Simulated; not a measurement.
# Na3TlC: a trial structure relaxed, part 4 of 4

Where does this trial cell of Na3TlC go when cell and atoms are let free?

DFT PBE, scalar-relativistic, plane waves, PAW. Earlier steps stand in the parts before.

### Step 5. The same system, input altered

input.yaml reads:

```yaml
crystal:
  lattice:
    - [6.7090759381, 0.0, 0.0]
    - [-3.354537969, 5.8102301983, 0.0]
    - [0.0, 0.0, 6.6766244384]
  atoms:
    - { symbol: Na, position: [0.5, 0.5, 0.7338055131] }
    - { symbol: Na, position: [0.0, 0.5, 0.7338055131] }
    - { symbol: Na, position: [0.5, 0.0, 0.7338055131] }
    - { symbol: Na, position: [0.0, 0.5, 0.2661944869] }
    - { symbol: Na, position: [0.5, 0.5, 0.2661944869] }
    - { symbol: Na, position: [0.5, 0.0, 0.2661944869] }
    - { symbol: Tl, position: [0.0, 0.0, 0.5] }
    - { symbol: Tl, position: [0.0, 0.0, 0.0] }
    - { symbol: C, position: [0.6666666667, 0.3333333333, 0.5] }
    - { symbol: C, position: [0.3333333333, 0.6666666667, 0.5] }
basis:
  ecutwfc: 420
kpoints:
  mp_grid: { grid: [3, 3, 3] }
hamiltonian:
  xc: pbe
scf:
  occupations: { method: gaussian, width: 0.1 }
  convergence: { dr2_threshold: 0.0001 }
  mixing: { preconditioner: none }
output:
  forces: true
  eigenvalues: true
  stress: true
```

Command:

```
$ dft run input.yaml --threads 1 --pin off --max-ram 2560MiB --backend cpu --events-out ev --progress --plain --runs-dir out
```

Log, shortened:

```text
Warning: scf.convergence.dr2_threshold = 1e-4 eV is looser than this run's default, which is 1e-7 eV or tighter. The error in the forces grows as the threshold's square root, so leave the key out unless less accurate forces are enough
Warning: output.stress: scf.convergence.dr2_threshold = 1e-4 eV is looser than the 1e-9 eV advised for a printed stress (1e-10 eV for each atom of the cell: 10). What an SCF threshold leaves in a stress goes as its square root, and in the free energy as the threshold itself, and one [...]
Warning: RAYON_NUM_THREADS=1 ignored (pool sized by the plan → 1); use --threads N
[...]
Pseudopotentials: kind: paw
[...]
Fermi energy:    4.016679 eV
[...]
--- Forces (eV/Å), atoms counted from 1 ---
  atom   1  Na     0.00000000     0.00000000     0.04607165
  atom   2  Na     0.00000000     0.00000000     0.04607165
  atom   3  Na     0.00000000     0.00000000     0.04607165
  atom   4  Na     0.00000000     0.00000000    -0.04607165
  atom   5  Na     0.00000000     0.00000000    -0.04607165
  atom   6  Na     0.00000000     0.00000000    -0.04607165
  atom   7  Tl    -0.00000000     0.00000000     0.00000000
  atom   8  Tl    -0.00000000    -0.00000000     0.00000000
[...]
--- Stress (GPa, compression-positive) ---
        0.008496      -0.000000       0.000000
        0.000000       0.008496       0.000000
        0.000000       0.000000      -0.417243
  P = ⅓ Tr σ = -0.1334 GPa (-1.334 kbar)
--- Band table (eV; the first three rows and the last of 6) ---
[...]
```

It took 5.2 s on 1 thread of AMD EPYC 7R13 (Zen 3), shared host; peak memory 0.51 GiB.

### Step 6. Checking the result

This run ends as converged, with warnings (force scf threshold loose, published levels not confirmed, stress scf threshold loose). Its log warns: «scf.convergence.dr2_threshold = 1e-4 eV is looser than this run's default, which is 1e-7 eV or tighter. The error in the forces grows as the threshold's square root ...»

The suspect setting: scf.convergence.dr2_threshold is 0.0001. The threshold is looser than the default, so the loop may stop short of self-consistency.

To undo it: delete scf.convergence.dr2_threshold (the default then holds).

```csv
run,ending,energy change,pressure (GPa),gap (eV),force (eV/Å),cycles,time
step 4,converged,0,0.0,0.00,0.01,-,95 s
altered,converged,+4.7 meV/atom,-0.1,0.00,0.05,9,5.2 s
```

Changing the k-point mesh, convergence setting and mixing moves the energy by +4.7 meV/atom, and the largest force goes from 0.01 to 0.05 eV/Å. Mixing only sets the path, so the shift comes from the other change. Sampling errors of the energy have no fixed sign. The other settings changed steer the path, not the converged energy, so the shift is the mesh's.

### Step 7. What came out

This closing draws on all 4 parts. Changes of volume or cell count from the first structure of part 1.

| quantity | value |
| --- | --- |
| symmetry at the end (tolerance 0.05 Å) | space group P6/mmm (No. 191) |
| conventional cell | a = 6.709 Å, b = 6.709 Å, c = 6.677 Å, α = 90.00°, β = 90.00°, γ = 120.00° |
| volume | 26.03 Å³/atom |
| energy over the elements | +0.82 eV/atom |
| gap on the mesh | none (metal) |

What this shows: The space group P6/mmm (No. 191) is kept, and the volume per atom grows by 26.3 % from the first guess. With a positive formation energy it can't be a ground state. No finished test with a distortion of lower symmetry is shown, so the end may be a saddle point. Spin-orbit coupling is left out for Tl.
